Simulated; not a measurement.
# HfW2: what a guessed cell relaxes into, part 2 of 3

Aim: relax a trial structure of HfW2 and see where it ends.

DFT PBE, scalar-relativistic, plane waves, PAW.

### 3 Coarse relaxation

Contents of input.yaml:

```yaml
crystal:
  lattice:
    - [4.28038144, 0.0, 0.0]
    - [0.0, 4.28038144, 0.0]
    - [0.0, 0.0, 2.82250347]
  atoms:
    - { symbol: Hf, position: [0.0, 0.0, 0.0] }
    - { symbol: W, position: [0.5, 0.0, 0.5] }
    - { symbol: W, position: [0.0, 0.5, 0.5] }
basis:
  ecutwfc: 420
kpoints:
  mp_grid: { grid: [4, 4, 6] }
hamiltonian:
  xc: pbe
scf:
  occupations: { method: gaussian, width: 0.1 }
  lower_state_search: "off"
output:
  forces: true
  stress: true
  eigenvalues: true
relax:
  adjacent_minimum: "off"
  f_tol: 0.04
  max_steps: 70
  cell: { stress_tol: 0.4 }
```

Command:

```sh
$ dft run input.yaml --threads 1 --pin off --max-ram 2048MiB --backend cpu --events-out ev --progress --plain --runs-dir out
```

The program printed:

```text
Warning: RAYON_NUM_THREADS=1 ignored (pool sized by the plan → 1); use --threads N
Engine: dft, aarch64-unknown-linux-gnu
Pseudopotentials: kind: paw
Pseudopotential: Hf, paw, valence charge 26, recommended cutoff 420 eV (normal), Hf.paw
Pseudopotential: W, paw, valence charge 14, recommended cutoff 420 eV (normal), W.paw
Functional definition: PBE
  parameter kappa = 0.804
  parameter beta = 0.06672455060314922
  exchange = pbe_x(kappa = kappa, mu = beta*pi^2/3)
  correlation = pbe_c(beta = beta)
Crystal: 3 atoms, lattice volume = 51.713 Å³
Basis set: ecut = 420 eV, 1009 PW (Γ), exchange–correlation on 60×60×40 points (8 copies of the dense FFT grid, shifted against one another)
Bands: 33, of which v1, the nominal top of the filled ones, is band 27 counted from 1 (26 counted from 0)
Symmetry: 16 space group operations
Space group: P4/mmm (ITA 123), of the structure as read, at distance tolerance 3.7e-5 Å
k-points: 24 of 96
Non-local potential: Hf, projectors of the file, l = 0: 3, l = 1: 2, l = 2: 2, l = 3: 3
Non-local potential: W, projectors of the file, l = 0: 3, l = 1: 2, l = 2: 2, l = 3: 1
PAW form: soft (Blöchl's): semilocal exchange-correlation on the pseudo side does not see the compensation charge
PAW one-centre angular grid: Hf, 590 points (default); XC on 64 Gauss nodes
PAW one-centre angular grid: W, 590 points (default); XC on 64 Gauss nodes
Initial density: superposition of atomic densities (neutral atoms: chi_scale 0, normalization atom), corrected by the library's trained network
Initial wavefunctions: pseudopotential atomic-orbital guess
Functional: x = pbe(κ = 0.804, μ = 0.2195149727645171), c = pbe(β = 0.06672455060314922)
SCF iter   1: F=—  HF=-36484.983390 eV  |F-HF|=—  |Δ(HF+E_count)|=         —  Δρ=8.48e-3  dr2=2.65e-2  ethr=1.77e-3  ⟨swp⟩=5.9  Hψ=3236  notcnv=0
preconditioner: auto → Kerker (q_TF=auto, 2.748 Å⁻¹)  [metal: Δε(μ)=0.067 eV  Ē_g=12.509 eV  σ=0.100 eV  W_gap=0.35  n_scr=18 (ndim 8)  ℏωp=31.0 eV  f_vac=0.004  D(μ)=2.54/eV (n_scr^D=22)]
SCF iter   2: F=—  HF=-36484.979037 eV  |F-HF|=—  |Δ(HF+E_count)|=   4.35e-3  Δρ=4.82e-3  dr2=9.70e-3  ethr=4.90e-5  ⟨swp⟩=1.1  Hψ=1009  notcnv=0
SCF iter   3: F=—  HF=-36484.978950 eV  |F-HF|=—  |Δ(HF+E_count)|=   8.70e-5  Δρ=6.75e-4  dr2=2.09e-4  ethr=1.80e-5  ⟨swp⟩=2.1  Hψ=1017  notcnv=0
SCF iter   4: F=—  HF=-36484.978967 eV  |F-HF|=—  |Δ(HF+E_count)|=   1.68e-5  Δρ=2.38e-4  dr2=4.09e-5  ethr=3.87e-7  ⟨swp⟩=2.2  Hψ=1252  notcnv=0
SCF iter   5: F=—  HF=-36484.978892 eV  |F-HF|=—  |Δ(HF+E_count)|=   7.42e-5  Δρ=1.22e-4  dr2=7.28e-6  ethr=7.57e-8  ⟨swp⟩=2.8  Hψ=1416  notcnv=0
SCF iter   6: F=—  HF=-36484.978887 eV  |F-HF|=—  |Δ(HF+E_count)|=   5.47e-6  Δρ=4.09e-5  dr2=1.25e-6  ethr=1.35e-8  ⟨swp⟩=2.0  Hψ=1342  notcnv=0
SCF iter   7: F=—  HF=-36484.978887 eV  |F-HF|=—  |Δ(HF+E_count)|=   6.41e-8  Δρ=1.47e-5  dr2=1.96e-7  ethr=2.31e-9  ⟨swp⟩=2.0  Hψ=1316  notcnv=0
SCF iter   8: F=-36484.978887 eV  HF=-36484.978887 eV  |F-HF|=9.57e-9  |Δ(HF+E_count)|=   1.22e-8  Δρ=4.50e-6  dr2=1.45e-8  ethr=1.85e-10  ⟨swp⟩=8.1  Hψ=3016  notcnv=0
SCF 1 converged in 8 iterations: F = -36484.978887 eV  dr2 = 1.45e-8
relax step   1: F+E_penalty+E_count = -36484.97888681 eV  Δ(F+E_penalty+E_count) = +0.000e0 eV  max|allowed force component| = 1.210e-28 eV/Å  Δτ_max = 0.0000 Å  P = +40.536 GPa  Ω = 51.713 Å³  (8 SCF iters, dr2 threshold 1.00e-7 eV, accepted)
Crystal: 3 atoms, lattice volume = 56.789 Å³
Basis set: ecut = 420 eV, 1097 PW (Γ), exchange–correlation on 60×60×40 points (8 copies of the dense FFT grid, shifted against one another)
Initial density: handed on by an earlier stage of this run
Initial wavefunctions: those handed on with the density
iter 1 solved again at ethr=8.56e-4 eV; its pass at ethr=3.10e-3 eV (dr2=4.62e-1 eV) is discarded
SCF iter   1: F=—  HF=-36486.083112 eV  |F-HF|=—  |Δ(HF+E_count)|=         —  Δρ=1.58e-2  dr2=4.71e-1  ethr=8.56e-4  ⟨swp⟩=1.0  Hψ=4153  notcnv=0
preconditioner: auto → Kerker (q_TF=auto, 2.705 Å⁻¹)  [metal: Δε(μ)=0.026 eV  Ē_g=11.968 eV  σ=0.100 eV  W_gap=0.15  n_scr=18 (ndim 8)  ℏωp=29.6 eV  f_vac=0.007  D(μ)=4.41/eV (n_scr^D=46)]
SCF iter   2: F=—  HF=-36486.020795 eV  |F-HF|=—  |Δ(HF+E_count)|=   6.23e-2  Δρ=9.28e-3  dr2=1.74e-1  ethr=8.56e-4  ⟨swp⟩=1.6  Hψ=811  notcnv=0
SCF iter   3: F=—  HF=-36485.983662 eV  |F-HF|=—  |Δ(HF+E_count)|=   3.71e-2  Δρ=2.11e-3  dr2=5.16e-3  ethr=3.21e-4  ⟨swp⟩=2.0  Hψ=1138  notcnv=0  defer=1
SCF iter   4: F=—  HF=-36485.983367 eV  |F-HF|=—  |Δ(HF+E_count)|=   2.95e-4  Δρ=1.56e-3  dr2=1.99e-3  ethr=9.55e-6  ⟨swp⟩=2.0  Hψ=1508  notcnv=0  defer=1
SCF iter   5: F=—  HF=-36485.982184 eV  |F-HF|=—  |Δ(HF+E_count)|=   1.18e-3  Δρ=5.71e-4  dr2=4.09e-4  ethr=3.68e-6  ⟨swp⟩=2.0  Hψ=1208  notcnv=0  defer=1
SCF iter   6: F=—  HF=-36485.982133 eV  |F-HF|=—  |Δ(HF+E_count)|=   5.14e-5  Δρ=2.71e-4  dr2=6.97e-5  ethr=7.57e-7  ⟨swp⟩=2.0  Hψ=1318  notcnv=0  defer=1
SCF iter   7: F=—  HF=-36485.982099 eV  |F-HF|=—  |Δ(HF+E_count)|=   3.31e-5  Δρ=6.66e-5  dr2=3.36e-6  ethr=1.29e-7  ⟨swp⟩=2.0  Hψ=1066  notcnv=0  defer=1
SCF iter   8: F=-36485.982100 eV  HF=-36485.982100 eV  |F-HF|=6.11e-10  |Δ(HF+E_count)|=   2.98e-7  Δρ=1.59e-5  dr2=1.07e-7  ethr=5.56e-10  ⟨swp⟩=5.9  Hψ=4140  notcnv=0
SCF 2 converged in 8 iterations: F = -36485.982100 eV  dr2 = 1.07e-7
relax step   2: F+E_penalty+E_count = -36485.98209977 eV  Δ(F+E_penalty+E_count) = -1.003e0 eV  max|allowed force component| = 1.972e-30 eV/Å  Δτ_max = 0.0000 Å  P = +16.356 GPa  Ω = 56.789 Å³  energy of the carried Pulay correction = -2.652e-3 eV  (8 SCF iters, dr2 threshold 3.00e-7 eV, accepted)
Crystal: 3 atoms, lattice volume = 59.566 Å³
Basis set: ecut = 420 eV, 1163 PW (Γ), exchange–correlation on 60×60×40 points (8 copies of the dense FFT grid, shifted against one another)
iter 1 solved again at ethr=2.82e-4 eV; its pass at ethr=3.10e-3 eV (dr2=1.52e-1 eV) is discarded
SCF iter   1: F=—  HF=-36486.388657 eV  |F-HF|=—  |Δ(HF+E_count)|=         —  Δρ=9.29e-3  dr2=1.55e-1  ethr=2.82e-4  ⟨swp⟩=1.6  Hψ=4219  notcnv=0
preconditioner: auto → Kerker (q_TF=auto, 2.684 Å⁻¹)  [metal: Δε(μ)=0.095 eV  Ē_g=8.132 eV  σ=0.100 eV  W_gap=0.42  n_scr=18 (ndim 8)  ℏωp=26.4 eV  f_vac=0.005  D(μ)=4.30/eV (n_scr^D=46)]
SCF iter   2: F=—  HF=-36486.368176 eV  |F-HF|=—  |Δ(HF+E_count)|=   2.05e-2  Δρ=5.39e-3  dr2=5.63e-2  ethr=2.82e-4  ⟨swp⟩=1.1  Hψ=795  notcnv=0
SCF iter   3: F=—  HF=-36486.356097 eV  |F-HF|=—  |Δ(HF+E_count)|=   1.21e-2  Δρ=9.96e-4  dr2=1.34e-3  ethr=1.04e-4  ⟨swp⟩=2.0  Hψ=1084  notcnv=0
SCF iter   4: F=—  HF=-36486.356084 eV  |F-HF|=—  |Δ(HF+E_count)|=   1.27e-5  Δρ=8.66e-4  dr2=5.01e-4  ethr=2.48e-6  ⟨swp⟩=2.2  Hψ=1434  notcnv=0
SCF iter   5: F=—  HF=-36486.355630 eV  |F-HF|=—  |Δ(HF+E_count)|=   4.54e-4  Δρ=2.73e-4  dr2=8.06e-5  ethr=9.28e-7  ⟨swp⟩=2.0  Hψ=1263  notcnv=0
SCF iter   6: F=—  HF=-36486.355633 eV  |F-HF|=—  |Δ(HF+E_count)|=   2.93e-6  Δρ=1.30e-4  dr2=1.88e-5  ethr=1.49e-7  ⟨swp⟩=2.0  Hψ=1279  notcnv=0
SCF iter   7: F=—  HF=-36486.355634 eV  |F-HF|=—  |Δ(HF+E_count)|=   7.83e-7  Δρ=3.87e-5  dr2=1.13e-6  ethr=3.48e-8  ⟨swp⟩=2.0  Hψ=1307  notcnv=0
SCF iter   8: F=-36486.355634 eV  HF=-36486.355634 eV  |F-HF|=1.72e-8  |Δ(HF+E_count)|=   1.41e-7  Δρ=9.36e-6  dr2=4.63e-8  ethr=5.56e-10  ⟨swp⟩=7.2  Hψ=3753  notcnv=0
SCF 3 converged in 8 iterations: F = -36486.355634 eV  dr2 = 4.63e-8
relax step   3: F+E_penalty+E_count = -36486.35563371 eV  Δ(F+E_penalty+E_count) = -3.735e-1 eV  max|allowed force component| = 7.165e-30 eV/Å  Δτ_max = 0.0000 Å  P = +6.537 GPa  Ω = 59.566 Å³  energy of the carried Pulay correction = -3.973e-3 eV  (8 SCF iters, dr2 threshold 3.00e-7 eV, accepted)
[... from here on, the SCF cycles and remarks between the steps are left out ...]
relax step   4: F+E_penalty+E_count = -36486.52767705 eV  Δ(F+E_penalty+E_count) = -1.720e-1 eV  max|allowed force component| = 1.381e-29 eV/Å  Δτ_max = 0.0000 Å  P = +2.481 GPa  Ω = 61.044 Å³  energy of the carried Pulay correction = -4.619e-3 eV  (8 SCF iters, dr2 threshold 3.00e-7 eV, accepted)
relax step   5: F+E_penalty+E_count = -36486.63425537 eV  Δ(F+E_penalty+E_count) = -1.066e-1 eV  max|allowed force component| = 4.207e-30 eV/Å  Δτ_max = 0.0000 Å  P = +0.728 GPa  Ω = 61.639 Å³  energy of the carried Pulay correction = -4.836e-3 eV  (8 SCF iters, dr2 threshold 3.00e-7 eV, accepted)
relax step   6: F+E_penalty+E_count = -36486.71333350 eV  Δ(F+E_penalty+E_count) = -7.908e-2 eV  max|allowed force component| = 8.546e-30 eV/Å  Δτ_max = 0.0000 Å  P = +0.798 GPa  Ω = 61.379 Å³  energy of the carried Pulay correction = -4.654e-3 eV  (8 SCF iters, dr2 threshold 3.00e-7 eV, accepted)
relax step   7: F+E_penalty+E_count = -36486.77262960 eV  Δ(F+E_penalty+E_count) = -5.930e-2 eV  max|allowed force component| = 1.657e-29 eV/Å  Δτ_max = 0.0000 Å  P = +0.315 GPa  Ω = 61.244 Å³  energy of the carried Pulay correction = -4.529e-3 eV  (8 SCF iters, dr2 threshold 3.00e-7 eV, accepted)
relax step   8: F+E_penalty+E_count = -36486.82388635 eV  Δ(F+E_penalty+E_count) = -5.126e-2 eV  max|allowed force component| = 4.536e-30 eV/Å  Δτ_max = 0.0000 Å  P = +0.075 GPa  Ω = 60.750 Å³  energy of the carried Pulay correction = -4.234e-3 eV  (8 SCF iters, dr2 threshold 3.00e-7 eV, accepted)
relax step   9: F+E_penalty+E_count = -36486.88038792 eV  Δ(F+E_penalty+E_count) = -5.650e-2 eV  max|allowed force component| = 3.090e-30 eV/Å  Δτ_max = 0.0000 Å  P = -0.052 GPa  Ω = 59.757 Å³  energy of the carried Pulay correction = -3.698e-3 eV  (8 SCF iters, dr2 threshold 3.00e-7 eV, accepted)
relax step  10: F+E_penalty+E_count = -36486.85619872 eV  Δ(F+E_penalty+E_count) = +2.419e-2 eV  max|allowed force component| = 4.207e-30 eV/Å  Δτ_max = 0.0000 Å  P = -1.336 GPa  Ω = 58.476 Å³  energy of the carried Pulay correction = -3.012e-3 eV  (7 SCF iters, dr2 threshold 3.00e-7 eV, rejected (line search))
relax step  11: F+E_penalty+E_count = -36486.88930303 eV  Δ(F+E_penalty+E_count) = -8.915e-3 eV  max|allowed force component| = 4.470e-30 eV/Å  Δτ_max = 0.0000 Å  P = +1.321 GPa  Ω = 58.932 Å³  energy of the carried Pulay correction = -3.281e-3 eV  (9 SCF iters, accepted)
relax step  12: F+E_penalty+E_count = -36486.88892696 eV  Δ(F+E_penalty+E_count) = +3.761e-4 eV  max|allowed force component| = 6.311e-30 eV/Å  Δτ_max = 0.0000 Å  P = -1.294 GPa  Ω = 59.467 Å³  energy of the carried Pulay correction = -3.529e-3 eV  (6 SCF iters, dr2 threshold 3.00e-7 eV, rejected (line search))
relax step  13: F+E_penalty+E_count = -36486.89058178 eV  Δ(F+E_penalty+E_count) = -1.279e-3 eV  max|allowed force component| = 4.207e-30 eV/Å  Δτ_max = 0.0000 Å  P = -0.003 GPa  Ω = 59.224 Å³  energy of the carried Pulay correction = -3.418e-3 eV  (8 SCF iters, accepted)
relax step  14: F+E_penalty+E_count = -36487.46877699 eV  Δ(F+E_penalty+E_count) = -5.782e-1 eV  max|allowed force component| = 3.550e-30 eV/Å  Δτ_max = 0.0000 Å  P = +9.988 GPa  Ω = 59.224 Å³  stress off target by 2.77e1 GPa  SCF on the basis re-selected at this cell (its energy is not comparable with the rows above)  (8 SCF iters)
relax step  15: F+E_penalty+E_count = -36487.55562722 eV  Δ(F+E_penalty+E_count) = -8.685e-2 eV  max|allowed force component| = 4.207e-30 eV/Å  Δτ_max = 0.0000 Å  P = +10.082 GPa  Ω = 59.166 Å³  energy of the carried Pulay correction = -3.433e-6 eV  (6 SCF iters, dr2 threshold 3.00e-7 eV, accepted)
relax step  16: F+E_penalty+E_count = -36487.68278232 eV  Δ(F+E_penalty+E_count) = -1.272e-1 eV  max|allowed force component| = 1.433e-29 eV/Å  Δτ_max = 0.0000 Å  P = +8.034 GPa  Ω = 59.776 Å³  energy of the carried Pulay correction = -2.530e-4 eV  (7 SCF iters, dr2 threshold 3.00e-7 eV, accepted)
relax step  17: F+E_penalty+E_count = -36487.86767719 eV  Δ(F+E_penalty+E_count) = -1.849e-1 eV  max|allowed force component| = 2.892e-30 eV/Å  Δτ_max = 0.0000 Å  P = +6.325 GPa  Ω = 60.262 Å³  energy of the carried Pulay correction = -4.762e-4 eV  (7 SCF iters, dr2 threshold 3.00e-7 eV, accepted)
relax step  18: F+E_penalty+E_count = -36488.12892908 eV  Δ(F+E_penalty+E_count) = -2.613e-1 eV  max|allowed force component| = 1.315e-30 eV/Å  Δτ_max = 0.0000 Å  P = +5.717 GPa  Ω = 60.388 Å³  energy of the carried Pulay correction = -5.998e-4 eV  (6 SCF iters, dr2 threshold 3.00e-7 eV, accepted)
relax step  19: F+E_penalty+E_count = -36488.35024879 eV  Δ(F+E_penalty+E_count) = -2.213e-1 eV  max|allowed force component| = 2.761e-30 eV/Å  Δτ_max = 0.0000 Å  P = +4.606 GPa  Ω = 60.849 Å³  energy of the carried Pulay correction = -8.561e-4 eV  (7 SCF iters, dr2 threshold 3.00e-7 eV, accepted)
relax step  20: F+E_penalty+E_count = -36488.49623964 eV  Δ(F+E_penalty+E_count) = -1.460e-1 eV  max|allowed force component| = 5.391e-30 eV/Å  Δτ_max = 0.0000 Å  P = +2.300 GPa  Ω = 61.924 Å³  energy of the carried Pulay correction = -1.332e-3 eV  (7 SCF iters, dr2 threshold 3.00e-7 eV, accepted)
relax step  21: F+E_penalty+E_count = -36488.55309781 eV  Δ(F+E_penalty+E_count) = -5.686e-2 eV  max|allowed force component| = 1.683e-29 eV/Å  Δτ_max = 0.0000 Å  P = +0.080 GPa  Ω = 62.945 Å³  energy of the carried Pulay correction = -1.789e-3 eV  (7 SCF iters, dr2 threshold 3.00e-7 eV, accepted)
relax step  22: F+E_penalty+E_count = -36488.56231186 eV  Δ(F+E_penalty+E_count) = -9.214e-3 eV  max|allowed force component| = 1.551e-29 eV/Å  Δτ_max = 0.0000 Å  P = +0.314 GPa  Ω = 62.945 Å³  stress off target by 1.03e0 GPa  SCF on the basis re-selected at this cell (its energy is not comparable with the rows above)  (7 SCF iters)
relax step  23: F+E_penalty+E_count = -36488.56299626 eV  Δ(F+E_penalty+E_count) = -6.844e-4 eV  max|allowed force component| = 8.152e-30 eV/Å  Δτ_max = 0.0000 Å  P = +0.156 GPa  Ω = 63.034 Å³  energy of the carried Pulay correction = -2.815e-5 eV  (6 SCF iters, dr2 threshold 3.00e-7 eV, accepted)
relax step  24: F+E_penalty+E_count = -36488.56316868 eV  Δ(F+E_penalty+E_count) = -1.724e-4 eV  max|allowed force component| = 3.065e-30 eV/Å  Δτ_max = 0.0000 Å  P = -0.004 GPa  Ω = 63.120 Å³  energy of the carried Pulay correction = -5.541e-5 eV  (6 SCF iters, dr2 threshold 3.00e-7 eV, accepted)
iter 1 solved again at ethr=4.32e-9 eV; its pass at ethr=3.10e-3 eV (dr2=2.33e-6 eV) is discarded
SCF iter   1: F=—  HF=-36488.563220 eV  |F-HF|=—  |Δ(HF+E_count)|=         —  Δρ=1.02e-5  dr2=1.70e-8  ethr=4.32e-9  ⟨swp⟩=4.1  Hψ=5635  notcnv=0
preconditioner: auto → Kerker (q_TF=auto, 2.658 Å⁻¹)  [metal: Δε(μ)=0.022 eV  Ē_g=9.015 eV  σ=0.100 eV  W_gap=0.12  n_scr=18 (ndim 8)  ℏωp=25.6 eV  f_vac=0.005  D(μ)=3.36/eV (n_scr^D=28)]
SCF iter   2: F=—  HF=-36488.563236 eV  |F-HF|=—  |Δ(HF+E_count)|=   1.54e-5  Δρ=5.48e-6  dr2=7.28e-9  ethr=3.15e-11  ⟨swp⟩=2.0  Hψ=1393  notcnv=0
SCF iter   3: F=—  HF=-36488.563236 eV  |F-HF|=—  |Δ(HF+E_count)|=   3.09e-9  Δρ=1.54e-6  dr2=2.10e-9  ethr=1.35e-11  ⟨swp⟩=2.5  Hψ=1328  notcnv=0
iter 4 did not close the SCF: its close was put off for the readings that it lacked (scf_convergence_deferred on its scf_iter line)
SCF iter   4: F=-36488.563236 eV  HF=-36488.563236 eV  |F-HF|=6.55e-11  |Δ(HF+E_count)|=  3.35e-10  Δρ=8.45e-7  dr2=6.74e-10  ethr=3.90e-12  ⟨swp⟩=2.1  Hψ=1137  notcnv=0
iter 5 did not close the SCF: its close was put off for the readings that it lacked (scf_convergence_deferred on its scf_iter line)
SCF iter   5: F=-36488.563236 eV  HF=-36488.563236 eV  |F-HF|=2.91e-11  |Δ(HF+E_count)|=  5.82e-11  Δρ=3.15e-7  dr2=4.70e-11  ethr=1.25e-12  ⟨swp⟩=2.0  Hψ=1131  notcnv=0
SCF iter   6: F=-36488.563236 eV  HF=-36488.563236 eV  |F-HF|=0.00e0  |Δ(HF+E_count)|=  1.46e-11  Δρ=5.06e-8  dr2=9.26e-13  ethr=1.00e-12  ⟨swp⟩=2.1  Hψ=2286  notcnv=0
SCF 25 converged in 6 iterations: F = -36488.563236 eV  dr2 = 9.26e-13
relax step  25: F+E_penalty+E_count = -36488.56323559 eV  Δ(F+E_penalty+E_count) = -6.692e-5 eV  max|allowed force component| = 4.470e-30 eV/Å  Δτ_max = 0.0000 Å  P = -0.004 GPa  Ω = 63.120 Å³  stress off target by 1.80e-2 GPa  SCF on the basis re-selected at this cell (its energy is not comparable with the rows above)  (6 SCF iters)
basis re-selected at this cell: Δ(F+E_penalty+E_count) = -6.692e-5 eV, ΔP = -0.000 GPa vs the last step (what re-selecting the basis moved, of the pressure what is left beyond the Pulay correction that the steps carried, after the strain that the cell walked since its last selection, with what the two solves' SCF thresholds leave and, on support functions, any second-order correction that the steps lacked; it is no measure of the basis error at this ecutwfc). This SCF's stress stands 1.80e-2 GPa from its target on what of the cell is left free (relax.cell.stress_tol is 4.00e-1 GPa) and its largest allowed force component is 4.47e-30 eV/Å (relax.f_tol is 4.00e-2 eV/Å): within both
SCF converged after 6 iterations
Free energy (F): -36488.563236 eV
Harris-Foulkes:  -36488.563236 eV  (|F-HF|=0.00e0)
Internal energy: -36488.546450 eV  (E = F + TS)
E sigma→0 (E₀):  -36488.554843 eV
Entropy (-TS):   -0.016785 eV (-5.595 meV/atom)
Fermi energy:    17.583624 eV
--- Per-component energies (eV) ---
  E_band       = -310.387758
  E_kinetic    = 1319.660684
  E_local      = -7460.722554  (includes V_loc(G=0)·N_el)
  E_nonlocal   = -1238.588719
  E_hartree    = 3317.878947
  E_xc         = -830.591659
  E_vxc        = -739.441529  (∫ρ·V_xc dr)
  E_paw        = -24053.007941  (= ΣΔE_a)
  E_vpaw       = 1172.946619  (= ΣTr[D̂ρ^β])
  E_aug_tail   = -0.000124  (compensation charges beyond the density's cutoff)
  E_ewald      = -7543.175084
  E_smearing   = -0.016785  (= −TS)
  E_closure    = 0.000000  (closes the sum)
  Σ components = -36488.563236   (vs F -36488.563236, Δ=0.00e0)
--- Forces (eV/Å), atoms counted from 1 ---
  atom   1  Hf     0.00000000     0.00000000     0.00000000
  atom   2  W      0.00000000     0.00000000     0.00000000
  atom   3  W     -0.00000000    -0.00000000     0.00000000
  max |Σ_I F_I| component: 5.92e-30 eV/Å
--- Stress (GPa, compression-positive) ---
       -0.015171      -0.000000      -0.000000
       -0.000000      -0.015171      -0.000000
       -0.000000      -0.000000       0.018012
  P = ⅓ Tr σ = -0.0041 GPa (-0.041 kbar)
--- Band table (eV; the first three rows and the last of 24) ---
  k-point 0: bands = ["-55.8710", "-55.6385", "-44.3980", "-20.7036", "-20.7036", "-20.2057", "-19.8490", "-19.4438", "-19.4438", "-13.0296", "-13.0296", "-12.9545", "5.5968", "5.5968", "5.6369", "5.6444", "5.6550", "5.6579", "5.6579", "9.7759", "12.3889", "13.6469", "13.8131", "14.9652", "14.9652", "15.6710", "19.1217", "20.1060", "20.3419", "20.3419", "21.3315", "22.8949", "23.3125"]
  k-point 1: bands = ["-55.8710", "-55.6385", "-44.3981", "-20.7032", "-20.7032", "-20.2014", "-19.8494", "-19.4436", "-19.4436", "-13.0317", "-13.0317", "-12.9677", "5.5967", "5.5967", "5.6365", "5.6428", "5.6532", "5.6565", "5.6565", "10.0253", "12.4947", "13.6464", "13.8278", "15.1652", "15.1652", "15.9394", "18.2263", "19.8454", "20.1910", "20.1910", "21.2536", "21.9926", "22.1072"]
  k-point 2: bands = ["-55.8710", "-55.6385", "-44.3983", "-20.7023", "-20.7023", "-20.1928", "-19.8502", "-19.4433", "-19.4433", "-13.0360", "-13.0360", "-12.9940", "5.5964", "5.5964", "5.6359", "5.6397", "5.6497", "5.6538", "5.6538", "10.6351", "12.7194", "13.6094", "13.8576", "15.6632", "15.6632", "16.6872", "16.8785", "19.0044", "19.6456", "19.6456", "20.2829", "21.0347", "21.0347"]
  k-point 23: bands = ["-55.7533", "-55.7533", "-44.3932", "-20.9421", "-20.8733", "-20.0212", "-20.0212", "-19.3259", "-19.2943", "-13.1041", "-13.1041", "-12.9489", "5.5960", "5.5960", "5.6323", "5.6526", "5.6526", "5.6539", "5.6599", "12.9405", "13.5644", "13.5644", "13.7015", "16.1852", "16.1852", "19.0067", "19.2995", "19.2995", "19.4597", "19.9430", "19.9628", "19.9628", "20.1886"]
--- Relaxed structure (22 steps of the walk, 20 accepted, 3 SCFs on fresh bases) ---
  F+E_penalty+E_count = -36488.56323559 eV   max|allowed force component| = 4.470e-30 eV/Å   (the final SCF, on the basis selected at the relaxed cell)
  cell:  # Å, volume = 63.1203 Å³
    - [3.6658531305414357, -5.300115441973332e-33, 1.1478573350080263e-33]
    - [-4.4150341939986594e-33, 3.6658531305414366, 1.3552806609612174e-33]
    - [2.7266234354468228e-33, 8.936783840430187e-34, 4.696984081124446]
  atoms:
    - { symbol: Hf, position: [7.427748239813508e-35, -8.965439781484663e-34, -3.036360299105327e-34] }
    - { symbol: W, position: [0.5, 8.747022368583727e-34, 0.5000000000000001] }
    - { symbol: W, position: [-8.666438609750241e-35, 0.5, 0.5000000000000001] }
```

Run time: 76 s. Hardware: 1 thread of Arm Neoverse V1, shared host; peak memory 0.36 GiB.

The steps of the relaxation:

```csv
step,E - E(step 1) (eV/cell),largest force component (eV/Å),pressure (GPa),volume (Å³)
1,0.0000,0.0000,40.54,51.71
2,-1.0032,0.0000,16.36,56.79
3,-1.3767,0.0000,6.54,59.57
4,-1.5488,0.0000,2.48,61.04
5,-1.6554,0.0000,0.73,61.64
6,-1.7344,0.0000,0.80,61.38
7,-1.7937,0.0000,0.32,61.24
8,-1.8450,0.0000,0.08,60.75
9,-1.9015,0.0000,-0.05,59.76
10,-1.8773,0.0000,-1.34,58.48
11,-1.9104,0.0000,1.32,58.93
12,-1.9100,0.0000,-1.29,59.47
13,-1.9117,0.0000,0.00,59.22
14,-2.4899,0.0000,9.99,59.22
15,-2.5767,0.0000,10.08,59.17
16,-2.7039,0.0000,8.03,59.78
17,-2.8888,0.0000,6.33,60.26
18,-3.1500,0.0000,5.72,60.39
19,-3.3714,0.0000,4.61,60.85
20,-3.5174,0.0000,2.30,61.92
21,-3.5742,0.0000,0.08,62.95
22,-3.5834,0.0000,0.31,62.95
23,-3.5841,0.0000,0.16,63.03
24,-3.5843,0.0000,0.00,63.12
25,-3.5843,0.0000,0.00,63.12
```

Step 1 is the start. Steps 14, 22, 25 each repeat the geometry before them on a plane-wave basis chosen anew, so the energy can jump there without any move. Steps 10, 12 were tried and not accepted.

|  | before | after | change |
| --- | --- | --- | --- |
| a (Å) | 4.280 | 3.666 | -14.4 % |
| b (Å) | 4.280 | 3.666 | -14.4 % |
| c (Å) | 2.823 | 4.697 | +66.4 % |
| volume (Å³/atom) | 17.24 | 21.04 | +22.1 % |
| shortest distance (Å) | 2.564 | 2.592 | +1.1 % |
| space group (0.01 Å) | P4/mmm | P4/mmm | same |

Forces and stress were held to the start's 16 operations: a distortion of lower symmetry was not tested.

[end of part 2 of 3]
